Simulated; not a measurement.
# BN: a trial structure relaxed

Where does BN go from the start given, structure listed in a database for this formula (Fmm2, No. 42)?

Method: DFT PBE, scalar-relativistic, plane waves, PAW.

### Step 1. The structure to begin with

The structure is orthorhombic, space group Fmm2 (No. 42). The conventional cell has a = 2.503 Å, b = 6.991 Å, c = 4.332 Å, α = 90.00°, β = 90.00°, γ = 90.00°. B (site symmetry mm2) is surrounded by 3 N at 1.44 Å. N (site symmetry mm2) is surrounded by 3 B at 1.44 Å.

Coordinates:

```xyz
2
Lattice="0.0000 3.4953 2.1661 1.2516 0.0000 2.1661 1.2516 3.4953 0.0000" Properties=species:S:1:pos:R:3 pbc="T T T"
B     1.2516    3.4953    0.0002
N     1.2516    3.4953    2.8881
```

### Step 2. A first look at the start

File input.yaml:

```yaml
crystal:
  lattice:
    - [0.0, 3.49531583, 2.16609124]
    - [1.2516321, 0.0, 2.16609124]
    - [1.2516321, 3.49531583, 0.0]
  atoms:
    - { symbol: B, position: [4.865e-05, 4.865e-05, 0.99995135] }
    - { symbol: "N", position: [0.66665134, 0.66665134, 0.33334866] }
basis:
  ecutwfc: 420
kpoints:
  mp_grid: { grid: [8, 8, 8] }
hamiltonian:
  xc: pbe
scf:
  occupations: { method: gaussian, width: 0.1 }
  lower_state_search: "off"
output:
  forces: true
  stress: true
  eigenvalues: true
```

On the command line:

```sh
$ dft run input.yaml --threads 1 --pin off --max-ram 2560MiB --backend cpu --events-out ev --progress --plain --runs-dir out
```

Output, cut to the lines that bear on the results:

```text
Warning: RAYON_NUM_THREADS=1 ignored (pool sized by the plan → 1); use --threads N
[...]
Pseudopotentials: kind: paw
Pseudopotential: B, paw, valence charge 3, recommended cutoff 420 eV (normal), B.paw
Pseudopotential: N, paw, valence charge 5, recommended cutoff 420 eV (normal), N.paw
Functional definition: PBE
[...]
Crystal: 2 atoms, lattice volume = 18.953 Å³
Basis set: ecut = 420 eV, 365 PW (Γ), exchange–correlation on 60×36×50 points (8 copies of the dense FFT grid, shifted against one another)
Bands: 8, of which v1, the nominal top of the filled ones, is band 4 counted from 1 (3 counted from 0)
Symmetry: 4 space group operations
Space group: Fmm2 (ITA 42), of the structure as read, at distance tolerance 2.7e-5 Å
[...]
SCF iter   6: F=-542.413992 eV  HF=-542.413992 eV  |F-HF|=5.52e-9  |Δ(HF+E_count)|=   2.68e-7  Δρ=3.54e-6  dr2=5.23e-10  ethr=7.61e-10  ⟨swp⟩=2.5  Hψ=2724  notcnv=0
[...]
SCF converged after 6 iterations
Free energy (F): -542.413992 eV
[...]
E sigma→0 (E₀):  -542.413992 eV
Fermi energy:    6.271506 eV
[...]
--- Forces (eV/Å), atoms counted from 1 ---
  atom   1  B     -0.00000000     0.00000000     0.00963019
  atom   2  N      0.00000000    -0.00000000    -0.00962782
[...]
--- Stress (GPa, compression-positive) ---
        3.959769       0.000000       0.000000
        0.000000       1.746286      -0.000000
        0.000000      -0.000000       4.001538
  P = ⅓ Tr σ = 3.2359 GPa (32.359 kbar)
--- Band table (eV; the first three rows and the last of 95) ---
  k-point 0: bands = ["-13.5334", "-0.1497", "2.9125", "2.9200", "9.1953", "15.8694", "15.9290", "17.2928"]
[...]
```

Run time: 1.4 s. Hardware: 1 thread of Arm Neoverse V2, shared host; peak memory 0.27 GiB.

Read-out: pressure 3.2 GPa, largest force 0.01 eV/Å, gap on this mesh 3.83 eV. The gap decides the next run's mesh: 12×12×12 points and a smearing of 0.02 eV.

(Continued in part 2 of 3.)
